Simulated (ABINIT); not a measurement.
# CaPb (P4/mmm) in ABINIT: reference runs

How does CaPb come out in PBE? The cell is run as given and disturbed.

Program: ABINIT 10.8.3 (patched build). These are calculated values, not measurements. Logs are shortened: lines on timing, memory, paths and dates and some standing lists are left out, and cuts for length are marked. The log counts tension as positive stress, the text compression.

**1. Starting point**

Symmetry: P4/mmm, No. 123, tetragonal system. The conventional cell has a = 3.567 Å, b = 3.567 Å, c = 4.628 Å, α = 90.00°, β = 90.00°, γ = 90.00°. Pb (site symmetry 4/mmm) is surrounded by 8 Ca at 3.42 Å and 4 Pb at 3.57 Å. Ca (site symmetry 4/mmm) has 8 Pb at 3.42 Å and 4 Ca at 3.57 Å as nearest neighbours.

The cell comes from a database or a generator and needn't be the stable form of this composition.

**2. Single point, PBE**

Input file run.abi:

```
# Pseudopotentials
pp_dirpath "./"
pseudos "Pb.GGA_PBE-JTH.xml, Ca.GGA_PBE-JTH.xml"

# Structure
acell 3*1.0
rprim
     6.7399644603     0.0000000000     0.0000000000
     0.0000000000     6.7399644603     0.0000000000
     0.0000000000     0.0000000000     8.7447301105
ntypat 2
znucl 82 20
natom 2
typat 1 2
xred
     0.5000000000     0.5000000000     0.5000000000
     0.0000000000     0.0000000000     0.0000000000

# Plane-wave basis
ecut 22.0
pawecutdg 44.0

# k points
kptopt 1
ngkpt 8 8 6
nshiftk 1
shiftk 0.0 0.0 0.0

# Exchange and correlation
ixc 11

# Bands and occupations
nband 16
occopt 3
tsmear 0.05 eV

# SCF cycle
nstep 100
tolvrs 1.0e-9

# Output
iomode 3
prtwf 0
prtden 0
prteig 0
prtebands 0
enunit 1
```

Potentials or basis: JTH PAW PBE v2.0.

Run with:

```sh
$ abinit run.abi > log 2>&1
```

run.abo:

```text
.Version 10.8.3 of ABINIT
 Symmetries : space group P4/m m m (#123); Bravais tP (primitive tetrag.)
================================================================================
 Values of the parameters that define the memory need of the present run
     intxc =       0    ionmov =       0      iscf =      17    lmnmax =      18
     lnmax =       6     mgfft =      40  mpssoang =       3    mqgrid =    3001
     natom =       2  nloc_mem =       2    nspden =       1   nspinor =       1
    nsppol =       1      nsym =      16    n1xccc =       1    ntypat =       2
    occopt =       3   xclevel =       2
       mpw =        1980          nfft =       36000          nkpt =          60
 PAW method is used; the additional fine FFT grid is defined by:
   mgfftf=        54    nfftf =    109350
================================================================================
================================================================================

--------------------------------------------------------------------------------
------------- Echo of variables that govern the present computation ------------
--------------------------------------------------------------------------------
 -outvars: echo values of preprocessed input variables --------
            acell      1.0000000000E+00  1.0000000000E+00  1.0000000000E+00 Bohr
              amu      2.07200000E+02  4.00780000E+01
             ecut      2.20000000E+01 Hartree
           enunit           1
                       outvar_i_n : Printing only first  50 k-points.
              ixc          11
                       outvar_i_n : Printing only first  50 k-points.
         kptrlatt        8    0    0      0    8    0      0    0    6
          kptrlen      5.24683807E+01
            natom           2
            nband          16
            ngfft          30      30      40
          ngfftdg          45      45      54
             nkpt          60
            nstep         100
             nsym          16
           ntypat           2
                       prtocc : prtvol=0, do not print more k-points.
           occopt           3
        pawecutdg      4.40000000E+01 Hartree
         pawxcdev           0
           prtden           0
        prtebands           0
           prteig           0
            prtwf           0
            rprim      6.7399644603E+00  0.0000000000E+00  0.0000000000E+00
                       0.0000000000E+00  6.7399644603E+00  0.0000000000E+00
                       0.0000000000E+00  0.0000000000E+00  8.7447301105E+00
          spgroup         123
           tolvrs      1.00000000E-09
           tsmear      1.83746611E-03 Hartree
            typat      1  2
           useylm           1
                       outvars : Printing only first  50 k-points.
           xangst      1.7833177961E+00  1.7833177961E+00  2.3137559434E+00
                       0.0000000000E+00  0.0000000000E+00  0.0000000000E+00
[... 131 lines left out ...]
       0.500000000000      0.500000000000      0.500000000000
       0.000000000000      0.000000000000      0.000000000000
 rms dE/dt=  0.0000E+00; max dE/dt=  0.0000E+00; dE/dt below (all hartree)
    1       0.000000000000      0.000000000000      0.000000000000
    2       0.000000000000      0.000000000000      0.000000000000

 cartesian coordinates (angstrom) at end:
    1      1.78331779613363     1.78331779613363     2.31375594341726
    2      0.00000000000000     0.00000000000000     0.00000000000000

 cartesian forces (hartree/bohr) at end:
    1     -0.00000000000000    -0.00000000000000    -0.00000000000000
    2     -0.00000000000000    -0.00000000000000    -0.00000000000000
 frms,max,avg= 0.0000000E+00 0.0000000E+00   0.000E+00  0.000E+00  0.000E+00 h/b

 cartesian forces (eV/Angstrom) at end:
    1     -0.00000000000000    -0.00000000000000    -0.00000000000000
    2     -0.00000000000000    -0.00000000000000    -0.00000000000000
 frms,max,avg= 0.0000000E+00 0.0000000E+00   0.000E+00  0.000E+00  0.000E+00 e/A
 length scales=  1.000000000000  1.000000000000  1.000000000000 bohr
              =  0.529177210544  0.529177210544  0.529177210544 angstroms
 Fermi (or HOMO) energy (eV) =   6.59579   Average Vxc (eV)=  -9.18749
 Eigenvalues (   eV  ) for nkpt=  60  k points:
 kpt#   1, nband= 16, wtk=  0.00260, kpt=  0.0000  0.0000  0.0000 (reduced coord)
 -35.02023  -16.00993  -15.96845  -15.96845  -10.18411  -10.01880   -9.95922   -9.94985
  -9.94985   -3.40576    5.89392    6.52636    7.73768    9.92315    9.92354   10.35308
 prteigrs : prtvol=0 or 1, do not print more k-points.

--- !EnergyTerms
iteration_state     : {dtset: 1, }
comment             : Components of total free energy in Hartree
kinetic             :  1.54125644665146E+01
hartree             :  2.66892671809444E+01
xc                  : -7.14581303205787E+00
Ewald energy        : -7.23134619972930E+01
psp_core            :  2.40271514633343E+00
local_psp           : -8.85444712824663E+01
PAW spherical_terms :  2.52122947669006E+01
internal            : -9.82869047511241E+01
'-kT*entropy'       : -2.34804326149690E-04
total_energy        : -9.82871395554503E+01
total_energy_eV     : -2.67452931745600E+03
...

--- !EnergyTermsDC
iteration_state     : {dtset: 1, }
comment             : '"Double-counting" decomposition of free energy'
band_energy         : -9.20289549530408E+00
Ewald energy        : -7.23134619972930E+01
psp_core            :  2.40271514633343E+00
xc_dc               : -2.51187606057824E+01
PAW spherical_terms :  5.94550202323079E+00
internal            : -9.82869009288153E+01
'-kT*entropy'       : -2.34804326149690E-04
total_energy_dc     : -9.82871357331415E+01
total_energy_dc_eV  : -2.67452921344567E+03
...

--- !EnergyTermsWithPAWCore
iteration_state     : {dtset: 1, }
comment             : 'Components of total free energy, including PAW core contributions'
Total energy        : -2.15624711965808E+04
Total energy DC     : -2.15624711927585E+04
Total energy (eV)   : -5.86744732147999E+05
Total energy DC (eV): -5.86744732043989E+05
...

 Cartesian components of stress tensor (hartree/bohr^3)
  sigma(1 1)= -3.50656052E-05  sigma(3 2)=  0.00000000E+00
  sigma(2 2)= -3.50656052E-05  sigma(3 1)=  0.00000000E+00
  sigma(3 3)= -1.93021526E-05  sigma(2 1)=  0.00000000E+00

-Cartesian components of stress tensor (GPa)         [Pressure=  8.7707E-01 GPa]
- sigma(1 1)= -1.03166572E+00  sigma(3 2)=  0.00000000E+00
- sigma(2 2)= -1.03166572E+00  sigma(3 1)=  0.00000000E+00
- sigma(3 3)= -5.67888936E-01  sigma(2 1)=  0.00000000E+00

== END DATASET(S) ==============================================================
================================================================================

 -outvars: echo values of variables after computation  --------
            acell      1.0000000000E+00  1.0000000000E+00  1.0000000000E+00 Bohr
           etotal     -9.8287135733E+01
            fcart     -0.0000000000E+00 -0.0000000000E+00 -0.0000000000E+00
                      -0.0000000000E+00 -0.0000000000E+00 -0.0000000000E+00
            rprim      6.7399644603E+00  0.0000000000E+00  0.0000000000E+00
                       0.0000000000E+00  6.7399644603E+00  0.0000000000E+00
                       0.0000000000E+00  0.0000000000E+00  8.7447301105E+00
           strten     -3.5065605175E-05 -3.5065605175E-05 -1.9302152603E-05
                       0.0000000000E+00  0.0000000000E+00  0.0000000000E+00
           xangst      1.7833177961E+00  1.7833177961E+00  2.3137559434E+00
                       0.0000000000E+00  0.0000000000E+00  0.0000000000E+00
             xred      5.0000000000E-01  5.0000000000E-01  5.0000000000E-01
                       0.0000000000E+00  0.0000000000E+00  0.0000000000E+00
 Calculation completed.
```

Run time: 93 s. Hardware: 1 thread of Arm Neoverse N1, shared host; peak memory 0.16 GiB.

What came out:

* Free energy: -2674.5292 eV
* Pressure: 0.9 GPa
* Band gap on the k mesh: none (metal or under the smearing width)
* Valence electrons inside the program's atomic spheres: Pb 11.45; Ca 7.42

The run has no spin-orbit coupling, so splittings on Pb are missing.

**3. Single point, PBE (atoms moved at random, drawn with an rms of 0.05 Å)**

Input file run.abi:

```
# Pseudopotentials
pp_dirpath "./"
pseudos "Pb.GGA_PBE-JTH.xml, Ca.GGA_PBE-JTH.xml"

# Structure
acell 3.5666355947 3.5666355947 4.62751189 Angstrom
rprim
     1.0000000000     0.0000000000     0.0000000000
     0.0000000000     1.0000000000     0.0000000000
     0.0000000000     0.0000000000     1.0000000000
ntypat 2
znucl 82 20
natom 2
typat 1 2
xcart
     1.7991251263     1.7914746930     2.3272127496
     0.0405776132    -0.0175656803     0.0041508782 Angstrom
chkprim 0
chksymtnons 0
tolsym 1.0e-6

# Plane-wave basis
ecut 22.0
pawecutdg 44.0

# k points
kptopt 1
ngkpt 8 8 6
nshiftk 1
shiftk 0.0 0.0 0.0

# Exchange and correlation
ixc 11

# Bands and occupations
nband 16
occopt 3
tsmear 0.00183747

# SCF cycle
nstep 100
tolvrs 1.0e-9

# Output
iomode 3
prtwf 0
prteig 0
prtebands 0
enunit 1
prtden 1
prtvha 1
prtvclmb 1
prtpot 1
```

Potentials or basis: JTH PAW PBE v2.0.

Run with:

```sh
$ abinit run.abi > log 2>&1
```

run.abo:

```text
.Version 10.8.3 of ABINIT
 Symmetries : space group P1 (#  1); Bravais aP (primitive triclinic)
================================================================================
 Values of the parameters that define the memory need of the present run
     intxc =       0    ionmov =       0      iscf =      17    lmnmax =      18
     lnmax =       6     mgfft =      40  mpssoang =       3    mqgrid =    3001
     natom =       2  nloc_mem =       2    nspden =       1   nspinor =       1
    nsppol =       1      nsym =       1    n1xccc =       1    ntypat =       2
    occopt =       3   xclevel =       2
       mpw =        1980          nfft =       36000          nkpt =         196
 PAW method is used; the additional fine FFT grid is defined by:
   mgfftf=        54    nfftf =    109350
================================================================================
================================================================================

[... 242 lines left out ...]
  sigma(2 2)= -3.51218912E-05  sigma(3 1)=  1.85848206E-07
  sigma(3 3)= -1.99040974E-05  sigma(2 1)=  2.44832812E-07

-Cartesian components of stress tensor (GPa)         [Pressure=  8.8355E-01 GPa]
- sigma(1 1)= -1.03171970E+00  sigma(3 2)= -4.61023352E-03
- sigma(2 2)= -1.03332172E+00  sigma(3 1)=  5.46784300E-03
- sigma(3 3)= -5.85598763E-01  sigma(2 1)=  7.20323003E-03

== END DATASET(S) ==============================================================
================================================================================

 -outvars: echo values of variables after computation  --------
            acell      6.7399644649E+00  6.7399644649E+00  8.7447301165E+00 Bohr
           etotal     -9.8287092369E+01
            fcart      8.3072738342E-04 -8.3087870203E-04 -5.9866640833E-04
                      -8.3072738342E-04  8.3087870203E-04  5.9866640833E-04
           strten     -3.5067439868E-05 -3.5121891235E-05 -1.9904097397E-05
                      -1.5669865221E-07  1.8584820603E-07  2.4483281242E-07
           xangst      1.7991251263E+00  1.7914746930E+00  2.3272127496E+00
                       4.0577613200E-02 -1.7565680300E-02  4.1508782000E-03
             xred      5.0443200000E-01  5.0228700001E-01  5.0290800001E-01
                       1.1377000011E-02 -4.9249999989E-03  8.9700000749E-04
 Calculation completed.
```

Run time: 5 min. Hardware: 1 thread of Arm Neoverse N1, shared host; peak memory 0.3 GiB.

What came out:

* Free energy: -2674.5280 eV
* Pressure: 0.9 GPa
* Largest force: 0.068 eV/Å
* Band gap on the k mesh: none (metal or under the smearing width)
* Valence electrons inside the program's atomic spheres: Pb 11.44; Ca 7.43

Forces in eV/Å, atoms in the order of the input:
```
Pb   0.043 -0.043 -0.031
Ca  -0.043  0.043  0.031
```
